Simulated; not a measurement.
# Al3Ru2: tests of the settings, part 2 of 2

Aim, for Al3Ru2: see how the length of the Broyden history moves the results, then sweep the mixing preconditioner.

DFT PBEsol, scalar-relativistic, plane waves, PAW. Earlier steps stand in the parts before.

### 8 Mixing preconditioner: none

The input, input.yaml:

```yaml
crystal:
  lattice:
    - [-1.538900875, 1.538900875, 7.14310203]
    - [1.538900875, -1.538900875, 7.14310203]
    - [1.538900875, 1.538900875, -7.14310203]
  atoms:
    - { symbol: Al, position: [0.0, 0.0, 0.0] }
    - { symbol: Al, position: [0.80618462, 0.80618462, 0.0] }
    - { symbol: Al, position: [0.19381538, 0.19381538, 0.0] }
    - { symbol: Ru, position: [0.60586857, 0.60586857, 0.0] }
    - { symbol: Ru, position: [0.39413143, 0.39413143, 0.0] }
basis:
  ecutwfc: 420
kpoints:
  mp_grid: { grid: [16, 16, 16] }
hamiltonian:
  xc: pbesol
scf:
  occupations: { method: gaussian, width: 0.1 }
  mixing: { preconditioner: none }
  max_iter: 120
  lower_state_search: "off"
  initial_density: { chi_scale: 0, normalization: atom }
output:
  forces: true
  stress: true
  eigenvalues: true
```

Launch:

```sh
> dft run input.yaml --threads 1 --pin off --max-ram 2560MiB --backend cpu --events-out ev --progress --plain --runs-dir out
```

The log of the run, cut to the lines that bear on the results:

```text
Warning: RAYON_NUM_THREADS=1 ignored (pool sized by the plan → 1); use --threads N
[...]
Pseudopotentials: kind: paw
Pseudopotential: Al, paw, valence charge 3, recommended cutoff 420 eV (normal), Al.paw
Pseudopotential: Ru, paw, valence charge 16, recommended cutoff 420 eV (normal), Ru.paw
Functional definition: PBEsol
[...]
Crystal: 5 atoms, lattice volume = 67.666 Å³
Basis set: ecut = 420 eV, 1331 PW (Γ), FFT grids on a1+a3, a2+a3, a3, exchange–correlation on 48×48×100 points (8 copies of the dense FFT grid, shifted against one another)
Bands: 26, of which v1, the nominal top of the filled ones, is band 21 counted from 1 (20 counted from 0)
Symmetry: 16 space group operations
Space group: I4/mmm (ITA 139), of the structure as read, at distance tolerance 4.1e-5 Å
k-points: 349 of 4096
[...]
SCF iter   1: F=—  HF=-13211.672606 eV  |F-HF|=—  |Δ(HF+E_count)|=         —  Δρ=9.76e-2  dr2=7.20e0  ethr=3.10e-3  ⟨swp⟩=6.6  Hψ=41799  notcnv=0
[...]
SCF iter   9: F=-13210.016878 eV  HF=-13210.016878 eV  |F-HF|=1.85e-8  |Δ(HF+E_count)|=   2.85e-7  Δρ=1.17e-5  dr2=3.45e-8  ethr=2.44e-10  ⟨swp⟩=8.3  Hψ=44806  notcnv=0
[...]
SCF converged after 9 iterations
Free energy (F): -13210.016878 eV
[...]
E sigma→0 (E₀):  -13210.013787 eV
Entropy (-TS):   -0.006180 eV (-1.236 meV/atom)
Fermi energy:    14.641604 eV
[...]
--- Forces (eV/Å), atoms counted from 1 ---
  atom   1  Al    -0.00000000     0.00000000     0.00000000
  atom   2  Al     0.00000000     0.00000000     0.03173263
  atom   3  Al     0.00000000     0.00000000    -0.03173263
  atom   4  Ru     0.00000000     0.00000000    -0.02950318
  atom   5  Ru     0.00000000     0.00000000     0.02950318
[...]
--- Stress (GPa, compression-positive) ---
       -0.920139       0.000000       0.000000
        0.000000      -0.920139       0.000000
        0.000000      -0.000000      -1.237286
  P = ⅓ Tr σ = -1.0259 GPa (-10.259 kbar)
--- Band table (eV; the first three rows and the last of 349) ---
[... band rows left out ...]
[...]
```

Wall time 32 s (1 thread of Arm Neoverse V2, shared host); peak memory 0.64 GiB.

Read-out: -2642.0028 eV/atom at zero smearing, pressure -1.03 GPa, largest force 0.032 eV/Å and no gap on the mesh.

### 9 Mixing preconditioner set to kerker

input.yaml: that of step 8 with these lines changed.

```diff
@@ -19,3 +19,3 @@
   occupations: { method: gaussian, width: 0.1 }
-  mixing: { preconditioner: none }
+  mixing: { preconditioner: kerker }
   max_iter: 120
```

Launch:

```sh
> dft run input.yaml --threads 1 --pin off --max-ram 2560MiB --backend cpu --events-out ev --progress --plain --runs-dir out
```

The log of the run, cut to the lines that bear on the results:

```text
Warning: RAYON_NUM_THREADS=1 ignored (pool sized by the plan → 1); use --threads N
[...]
Pseudopotentials: kind: paw
Pseudopotential: Al, paw, valence charge 3, recommended cutoff 420 eV (normal), Al.paw
Pseudopotential: Ru, paw, valence charge 16, recommended cutoff 420 eV (normal), Ru.paw
Functional definition: PBEsol
[...]
Crystal: 5 atoms, lattice volume = 67.666 Å³
Basis set: ecut = 420 eV, 1331 PW (Γ), FFT grids on a1+a3, a2+a3, a3, exchange–correlation on 48×48×100 points (8 copies of the dense FFT grid, shifted against one another)
Bands: 26, of which v1, the nominal top of the filled ones, is band 21 counted from 1 (20 counted from 0)
Symmetry: 16 space group operations
Space group: I4/mmm (ITA 139), of the structure as read, at distance tolerance 4.1e-5 Å
k-points: 349 of 4096
[...]
SCF iter   1: F=—  HF=-13211.672606 eV  |F-HF|=—  |Δ(HF+E_count)|=         —  Δρ=9.76e-2  dr2=7.20e0  ethr=3.10e-3  ⟨swp⟩=6.6  Hψ=41799  notcnv=0
[...]
SCF iter   8: F=-13210.016878 eV  HF=-13210.016878 eV  |F-HF|=8.38e-9  |Δ(HF+E_count)|=   8.05e-8  Δρ=5.12e-6  dr2=1.38e-8  ethr=2.44e-10  ⟨swp⟩=9.3  Hψ=41997  notcnv=0
[...]
SCF converged after 8 iterations
Free energy (F): -13210.016878 eV
[...]
E sigma→0 (E₀):  -13210.013787 eV
Entropy (-TS):   -0.006181 eV (-1.236 meV/atom)
Fermi energy:    14.641562 eV
[...]
--- Forces (eV/Å), atoms counted from 1 ---
  atom   1  Al    -0.00000000     0.00000000     0.00000000
  atom   2  Al     0.00000000     0.00000000     0.03164493
  atom   3  Al     0.00000000     0.00000000    -0.03164493
  atom   4  Ru     0.00000000    -0.00000000    -0.02946925
  atom   5  Ru     0.00000000     0.00000000     0.02946925
[...]
--- Stress (GPa, compression-positive) ---
       -0.919962       0.000000      -0.000000
        0.000000      -0.919962       0.000000
        0.000000      -0.000000      -1.238283
  P = ⅓ Tr σ = -1.0261 GPa (-10.261 kbar)
--- Band table (eV; the first three rows and the last of 349) ---
[... band rows left out ...]
[...]
```

Wall time 27 s (1 thread of Arm Neoverse V2, shared host); peak memory 0.64 GiB.

This run gives -2642.0028 eV/atom at zero smearing, pressure -1.03 GPa, largest force 0.032 eV/Å and no gap on the mesh.

### 10 Mixing preconditioner set to kerker-dos

input.yaml: that of step 9 with these lines changed.

```diff
@@ -19,3 +19,3 @@
   occupations: { method: gaussian, width: 0.1 }
-  mixing: { preconditioner: kerker }
+  mixing: { preconditioner: kerker_dos }
   max_iter: 120
```

Launch:

```sh
> dft run input.yaml --threads 1 --pin off --max-ram 2560MiB --backend cpu --events-out ev --progress --plain --runs-dir out
```

The log of the run, cut to the lines that bear on the results:

```text
Warning: RAYON_NUM_THREADS=1 ignored (pool sized by the plan → 1); use --threads N
[...]
Pseudopotentials: kind: paw
Pseudopotential: Al, paw, valence charge 3, recommended cutoff 420 eV (normal), Al.paw
Pseudopotential: Ru, paw, valence charge 16, recommended cutoff 420 eV (normal), Ru.paw
Functional definition: PBEsol
[...]
Crystal: 5 atoms, lattice volume = 67.666 Å³
Basis set: ecut = 420 eV, 1331 PW (Γ), FFT grids on a1+a3, a2+a3, a3, exchange–correlation on 48×48×100 points (8 copies of the dense FFT grid, shifted against one another)
Bands: 26, of which v1, the nominal top of the filled ones, is band 21 counted from 1 (20 counted from 0)
Symmetry: 16 space group operations
Space group: I4/mmm (ITA 139), of the structure as read, at distance tolerance 4.1e-5 Å
k-points: 349 of 4096
[...]
SCF iter   1: F=—  HF=-13211.672606 eV  |F-HF|=—  |Δ(HF+E_count)|=         —  Δρ=9.76e-2  dr2=7.20e0  ethr=3.10e-3  ⟨swp⟩=6.6  Hψ=41799  notcnv=0
[...]
SCF iter   8: F=-13210.016878 eV  HF=-13210.016878 eV  |F-HF|=9.64e-11  |Δ(HF+E_count)|=   6.31e-9  Δρ=8.87e-7  dr2=2.44e-10  ethr=5.47e-11  ⟨swp⟩=1.5  Hψ=26978  notcnv=0
[...]
SCF converged after 8 iterations
Free energy (F): -13210.016878 eV
[...]
E sigma→0 (E₀):  -13210.013787 eV
Entropy (-TS):   -0.006181 eV (-1.236 meV/atom)
Fermi energy:    14.641577 eV
[...]
--- Forces (eV/Å), atoms counted from 1 ---
  atom   1  Al    -0.00000000     0.00000000    -0.00000000
  atom   2  Al     0.00000000     0.00000000     0.03168298
  atom   3  Al     0.00000000     0.00000000    -0.03168298
  atom   4  Ru     0.00000000     0.00000000    -0.02948449
  atom   5  Ru     0.00000000     0.00000000     0.02948449
[...]
--- Stress (GPa, compression-positive) ---
       -0.919996       0.000000      -0.000000
        0.000000      -0.919996       0.000000
        0.000000      -0.000000      -1.237907
  P = ⅓ Tr σ = -1.0260 GPa (-10.260 kbar)
--- Band table (eV; the first three rows and the last of 349) ---
[... band rows left out ...]
[...]
```

Run time: 29 s. Hardware: 1 thread of Arm Neoverse V2, shared host; peak memory 0.64 GiB.

Read-out: -2642.0028 eV/atom at zero smearing, pressure -1.03 GPa, largest force 0.032 eV/Å and no gap on the mesh.

### 11 Mixing preconditioner set to ldos

input.yaml: that of step 10 with these lines changed.

```diff
@@ -19,3 +19,3 @@
   occupations: { method: gaussian, width: 0.1 }
-  mixing: { preconditioner: kerker_dos }
+  mixing: { preconditioner: ldos }
   max_iter: 120
```

Launch:

```sh
> dft run input.yaml --threads 1 --pin off --max-ram 2560MiB --backend cpu --events-out ev --progress --plain --runs-dir out
```

The log of the run, cut to the lines that bear on the results:

```text
Warning: RAYON_NUM_THREADS=1 ignored (pool sized by the plan → 1); use --threads N
[...]
Pseudopotentials: kind: paw
Pseudopotential: Al, paw, valence charge 3, recommended cutoff 420 eV (normal), Al.paw
Pseudopotential: Ru, paw, valence charge 16, recommended cutoff 420 eV (normal), Ru.paw
Functional definition: PBEsol
[...]
Crystal: 5 atoms, lattice volume = 67.666 Å³
Basis set: ecut = 420 eV, 1331 PW (Γ), FFT grids on a1+a3, a2+a3, a3, exchange–correlation on 48×48×100 points (8 copies of the dense FFT grid, shifted against one another)
Bands: 26, of which v1, the nominal top of the filled ones, is band 21 counted from 1 (20 counted from 0)
Symmetry: 16 space group operations
Space group: I4/mmm (ITA 139), of the structure as read, at distance tolerance 4.1e-5 Å
k-points: 349 of 4096
[...]
the search or the solves at the SCF's close seem to have found levels that the self-consistency loop had missed (the run counts 1). By its estimate they hold under 1e-12 electrons; where the run keeps them, the occupations were computed again with them
[...]
SCF converged after 8 iterations
Free energy (F): -13210.016878 eV
[...]
E sigma→0 (E₀):  -13210.013787 eV
Entropy (-TS):   -0.006181 eV (-1.236 meV/atom)
Fermi energy:    14.641599 eV
[...]
--- Forces (eV/Å), atoms counted from 1 ---
  atom   1  Al    -0.00000000     0.00000000     0.00000000
  atom   2  Al     0.00000000    -0.00000000     0.03166740
  atom   3  Al    -0.00000000     0.00000000    -0.03166740
  atom   4  Ru     0.00000000    -0.00000000    -0.02948672
  atom   5  Ru     0.00000000     0.00000000     0.02948672
[...]
--- Stress (GPa, compression-positive) ---
       -0.920024      -0.000000       0.000000
       -0.000000      -0.920024      -0.000000
        0.000000      -0.000000      -1.237954
  P = ⅓ Tr σ = -1.0260 GPa (-10.260 kbar)
--- Band table (eV; the first three rows and the last of 349) ---
[... band rows left out ...]
[...]
```

Run time: 31 s. Hardware: 1 thread of Arm Neoverse V2, shared host; peak memory 0.64 GiB.

Read-out: -2642.0028 eV/atom at zero smearing, pressure -1.03 GPa, largest force 0.032 eV/Å and no gap on the mesh.

### 12 Summary: the mixing preconditioner

All start from plain superposed atomic densities.

```
mixing preconditioner  converged  SCF cycles  energy above the lowest (meV/atom)  CPU time
                 none        yes           9                                0.00      33 s
               kerker        yes           8                                0.00      27 s
           kerker-dos        yes           8                                0.00      29 s
                 ldos        yes           8                                0.00      32 s
```

CPU times come from a shared host, so they are rough.

Residual dr2 (eV) at cycles 1, 3, 5 and 9:

| mixing preconditioner | 1 | 3 | 5 | 9 |
| --- | --- | --- | --- | --- |
| none | 7.2e+00 | 1.7e+00 | 7.5e-03 | 3.4e-08 |
| kerker | 7.2e+00 | 2.4e-01 | 7.2e-05 | done |
| kerker-dos | 7.2e+00 | 1.6e-01 | 2.5e-04 | done |
| ldos | 7.2e+00 | 6.3e-02 | 1.0e-04 | done |

### 13 Results

The summary covers parts 1 to 2.

| quantity | value |
| --- | --- |
| fewest cycles, length of the Broyden history | 9 with 3, 5 and 8 |
| fewest cycles, mixing preconditioner | 8 with kerker, kerker-dos and ldos |

What this shows: For the length of the Broyden history, the fewest cycles, 9, come with 3, 5 and 8; the most, 12, with 1. The converged energies agree, as they must where the state is the same. For the mixing preconditioner, the fewest cycles, 8, come with kerker, kerker-dos and ldos; the most, 9, with none. A difference of one cycle can be an accident of the threshold. All converged runs end on the same energy: here the setting changes the path, not the answer.
